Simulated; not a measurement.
# PrHg2F: from a guess to a relaxed structure, part 4 of 4

Aim: relax a trial structure of PrHg2F and see where it ends.

DFT PBE, scalar-relativistic, plane waves, PAW; 4f electrons in the core of a trivalent norm-conserving potential. The steps go on from the part before.

### 5 Changed: mp_grid.shift [0.5, 0.5, 0.5], ecutwfc left out

Contents of input.yaml:

```yaml
crystal:
  lattice:
    - [4.5745213955, 0.0, 0.0]
    - [0.0, 4.5745213955, 0.0]
    - [0.0, 0.0, 5.1595564069]
  atoms:
    - { symbol: Pr, position: [0.0, 0.0, 0.0] }
    - { symbol: Hg, position: [0.5, 0.5, 0.2511745309] }
    - { symbol: Hg, position: [0.5, 0.5, 0.7488254691] }
    - { symbol: F, position: [0.0, 0.0, 0.5] }
kpoints:
  mp_grid: { grid: [10, 10, 10], shift: [0.5, 0.5, 0.5] }
hamiltonian:
  xc: pbe
  pseudopotentials:
    kind: paw
    paw: { Pr: "pseudopotentials/pbe/nc/lanthanide_3plus/Pr.nc.paw" }
scf:
  occupations: { method: gaussian, width: 0.1 }
output:
  forces: true
  eigenvalues: true
  stress: true
```

On the command line:

```sh
dft run input.yaml --threads 1 --pin off --max-ram 2560MiB --backend cpu --events-out ev --progress --plain --runs-dir out
```

What it wrote, shortened:

```text
Warning: RAYON_NUM_THREADS=1 ignored (pool sized by the plan → 1); use --threads N
Pr: read from a norm-conserving record beside PAW files; such a site has no one-centre terms, and under a hybrid no exact exchange with its core (scaled_semilocal), whatever hamiltonian.pseudopotentials.frozen_core_exchange says
[...]
Pseudopotentials: kind: paw
Pseudopotential: Pr, nc, valence charge 11, recommended cutoff 653.07327 eV (normal), <dir>
[...]
--- Forces (eV/Å), atoms counted from 1 ---
  atom   1  Pr    -0.00000000     0.00000000     0.00000000
  atom   2  Hg     0.00000000     0.00000000     0.05753756
  atom   3  Hg     0.00000000     0.00000000    -0.05753756
  atom   4  F     -0.00000000    -0.00000000     0.00000000
[...]
--- Stress (GPa, compression-positive) ---
       -0.313495       0.000000       0.000000
        0.000000      -0.313495       0.000000
        0.000000       0.000000       1.215879
  P = ⅓ Tr σ = 0.1963 GPa (1.963 kbar)
--- Band table (eV; the first three rows and the last of 75) ---
[...]
```

Run time: 94 s. Hardware: 1 thread of Intel Xeon at 2.50GHz (Skylake/Cascade Lake), shared host; peak memory 0.65 GiB.

| run | ending | energy change | pressure (GPa) | gap (eV) | force (eV/Å) | cycles | time |
| --- | --- | --- | --- | --- | --- | --- | --- |
| step 4 | converged | 0 | 0.0 | 0.00 | 0.00 | - | 13 min |
| variant | converged | -0.2 meV/atom | 0.2 | 0.00 | 0.06 | 13 | 94 s |

Changing the k-point mesh and cutoff moves the energy by -0.2 meV/atom, and the largest force goes from 0.00 to 0.06 eV/Å. More than one kind of setting changed, and this run alone doesn't tell their shares apart.

### 6 Summary of results

The summary covers parts 1 to 4. Changes of volume or cell count from the first structure of part 1.

| quantity | value |
| --- | --- |
| symmetry at the end (tolerance 0.05 Å) | space group P4/mmm (No. 123) |
| conventional cell | a = 4.575 Å, b = 4.575 Å, c = 5.160 Å, α = 90.00°, β = 90.00°, γ = 90.00° |
| volume | 26.99 Å³/atom |
| energy over the elements (uncorrected; H, N, O, F and Cl as molecules) | -1.04 eV/atom |
| gap on the mesh | none (metal) |

What this shows: The space group P4/mmm (No. 123) is kept, and the volume per atom grows by 13.5 % from the first guess. It lies below the elements, which doesn't yet make it stable: competing phases were not computed in this session. No finished test with a distortion of lower symmetry is shown, so the end may be a saddle point. Spin-orbit coupling is left out for Hg, Pr. The lanthanide's 4f electrons sit in the core of its potential, so it is trivalent by construction and shows no f bands or moments.

